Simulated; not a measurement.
# AlBW: exchanged sites

This session takes AlBW and sets out to find the cost of antisite disorder.

Program: an electronic-structure code. Level of theory: DFT PBE, scalar-relativistic, plane waves, PAW. These are calculated values, not measurements.

2 further runs of the same task are left out: 2 set aside as unsound or not needed.

## 1. The starting structure

The structure is orthorhombic, space group Cmcm (No. 63). The conventional cell has a = 3.220 Å, b = 13.993 Å, c = 3.122 Å, α = 90.00°, β = 90.00°, γ = 90.00°. Al (site symmetry m2m) has 1 B at 2.32 Å and 4 Al at 2.64 Å as nearest neighbours. B (site symmetry m2m) has 2 B at 1.83 Å and 1 Al at 2.32 Å and 6 W at 2.37 to 2.38 Å as nearest neighbours. W (site symmetry m2m) is surrounded by 6 B at 2.37 to 2.38 Å and 4 Al at 2.72 Å.

Structure file:

```cif
data_structure
_symmetry_space_group_name_H-M 'P 1'
_symmetry_Int_Tables_number 1
_cell_length_a 7.1792
_cell_length_b 7.1792
_cell_length_c 3.1221
_cell_angle_alpha 90.000
_cell_angle_beta 90.000
_cell_angle_gamma 154.083
_cell_volume 70.33
loop_
_atom_site_label
_atom_site_type_symbol
_atom_site_fract_x
_atom_site_fract_y
_atom_site_fract_z
_atom_site_occupancy
Al1 Al 0.69990 0.30010 0.75000 1
Al2 Al 0.30010 0.69990 0.25000 1
B1 B 0.53406 0.46594 0.75000 1
B2 B 0.46594 0.53406 0.25000 1
W1 W 0.09017 0.90983 0.25000 1
W2 W 0.90983 0.09017 0.75000 1
```

It goes back to an entry of the Materials Project, which need not be the stable form.

It is the result of an earlier relaxation at this level (volume 11.72 Å³/atom; gap on the mesh: none (metal)).

Its energy, with the smearing taken to zero, is -22158.2811 eV for the 6-atom cell on a 12×12×12 mesh; differences below count from it.

## 2. Next cell: Al and B exchanged on 1 pairs of sites drawn at random in a supercell of the crystal

In a supercell of the relaxed crystal with 24 atoms, 1 Al and as many B trade places (12 % of the Al sites); all atoms are shaken by 0.02 Å.

The cell holds 8 Al, 8 B, 8 W: a = 6.440 Å, b = 7.025 Å, c = 7.179 Å, α = 84.10°, β = 77.04°, γ = 62.72°.

## 3. Relaxation without symmetry, coarse mesh

Cell and atoms move without symmetry, on a coarse mesh with loose thresholds.

input.yaml

```yaml
crystal:
  lattice:
    - [6.4396598373, 0.0, 0.0]
    - [3.2198299187, 0.0, 6.2441029872]
    - [1.6099149593, -6.9963589685, 0.0]
  atoms:
    - { symbol: Al, position: [0.9622707524, 0.3767732131, 0.3998434883] }
    - { symbol: B, position: [0.4598907601, 0.3730727907, 0.402498022] }
    - { symbol: Al, position: [0.2062494326, 0.8813942378, 0.4038774507] }
    - { symbol: Al, position: [0.7174458513, 0.8697986935, 0.3973477804] }
    - { symbol: Al, position: [0.2911338111, 0.1278440214, 0.5992581149] }
    - { symbol: Al, position: [0.7856867087, 0.1255796949, 0.5987420773] }
    - { symbol: Al, position: [0.5345188328, 0.6265644092, 0.5981325621] }
    - { symbol: Al, position: [0.0337758386, 0.617544717, 0.6020178595] }
    - { symbol: B, position: [0.051106004, 0.3767079317, 0.06463146] }
    - { symbol: B, position: [0.5478091198, 0.3730328578, 0.0648262379] }
    - { symbol: B, position: [0.2978028682, 0.8727420678, 0.0677759011] }
    - { symbol: B, position: [0.7967195288, 0.8719890974, 0.0638690728] }
    - { symbol: B, position: [0.2052846574, 0.126734063, 0.9335879277] }
    - { symbol: B, position: [0.7045797565, 0.1224817547, 0.9269270236] }
    - { symbol: Al, position: [0.4529786055, 0.620411668, 0.9331039037] }
    - { symbol: B, position: [0.9545083909, 0.6251919586, 0.9344401416] }
    - { symbol: W, position: [0.3896515934, 0.1246127314, 0.1837256508] }
    - { symbol: W, position: [0.8930418388, 0.1256790924, 0.1811539615] }
    - { symbol: W, position: [0.6417277315, 0.6257941789, 0.176289294] }
    - { symbol: W, position: [0.1351999213, 0.6276482479, 0.1842095392] }
    - { symbol: W, position: [0.8599910056, 0.3757840292, 0.8221569164] }
    - { symbol: W, position: [0.3677649263, 0.3688808016, 0.817717988] }
    - { symbol: W, position: [0.1185116414, 0.8662605069, 0.8191117991] }
    - { symbol: W, position: [0.6098804997, 0.8721507472, 0.8198134878] }
  symmetry: { detect: false }
basis:
  ecutwfc: 420
kpoints:
  mp_grid: { grid: [3, 2, 2], shift: [0.0, 0.5, 0.5] }
hamiltonian:
  xc: pbe
scf:
  occupations: { method: gaussian, width: 0.1 }
  lower_state_search: "off"
output:
  forces: true
  stress: true
  eigenvalues: true
relax:
  adjacent_minimum: "off"
  f_tol: 0.04
  max_steps: 50
  cell: { stress_tol: 0.3 }
```

Started as:

```sh
$ dft run input.yaml --threads 4 --pin off --max-ram 9216MiB --backend cpu --events-out ev --progress --plain --runs-dir out
```

The program printed, shortened:

```text
Warning: RAYON_NUM_THREADS=4 ignored (pool sized by the plan → 4); use --threads N
[...]
Pseudopotentials: kind: paw
Pseudopotential: Al, paw, valence charge 3, recommended cutoff 420 eV (normal), Al.paw
Pseudopotential: B, paw, valence charge 3, recommended cutoff 420 eV (normal), B.paw
Pseudopotential: W, paw, valence charge 14, recommended cutoff 420 eV (normal), W.paw
Functional definition: PBE
[...]
Crystal: 24 atoms, lattice volume = 281.323 Å³
Basis set: ecut = 420 eV, 5503 PW (Γ), exchange–correlation on 90×96×96 points (8 copies of the dense FFT grid, shifted against one another)
Bands: 104, of which v1, the nominal top of the filled ones, is band 80 counted from 1 (79 counted from 0)
Symmetry: 1 space group operations
[...]
relax step   5: F+E_penalty+E_count = -88629.33671088 eV  Δ(F+E_penalty+E_count) = -2.325e-2 eV  max|allowed force component| = 3.861e-1 eV/Å  Δτ_max = 0.1738 Å  P = -0.198 GPa  Ω = 288.242 Å³  energy of the carried Pulay correction = -5.263e-3 eV  (6 SCF iters, dr2 threshold 2.40e-6 eV, accepted)
[...]
relax step   6: F+E_penalty+E_count = -88629.36227529 eV  Δ(F+E_penalty+E_count) = -2.556e-2 eV  max|allowed force component| = 7.273e-2 eV/Å  Δτ_max = 0.0433 Å  P = +0.069 GPa  Ω = 287.548 Å³  energy of the carried Pulay correction = -4.741e-3 eV  (6 SCF iters, dr2 threshold 2.40e-6 eV, accepted)
[...]
SCF iter   1: F=—  HF=-88629.364291 eV  |F-HF|=—  |Δ(HF+E_count)|=         —  Δρ=5.61e-4  dr2=1.53e-3  ethr=9.31e-7  ⟨swp⟩=2.7  Hψ=2610  notcnv=0
```

(Continued in part 2 of 4.)

Wall-clock times with 24 atoms in the input, where recorded: PBE cell relaxation (2 runs), 44 to 80 s each; PBE single point (3 runs), 57 to 89 s each. They ran on 4 threads of Intel Xeon Platinum 8375C (Ice Lake). Each time covers all that its run computed. The hosts were shared, and the program was a development build.
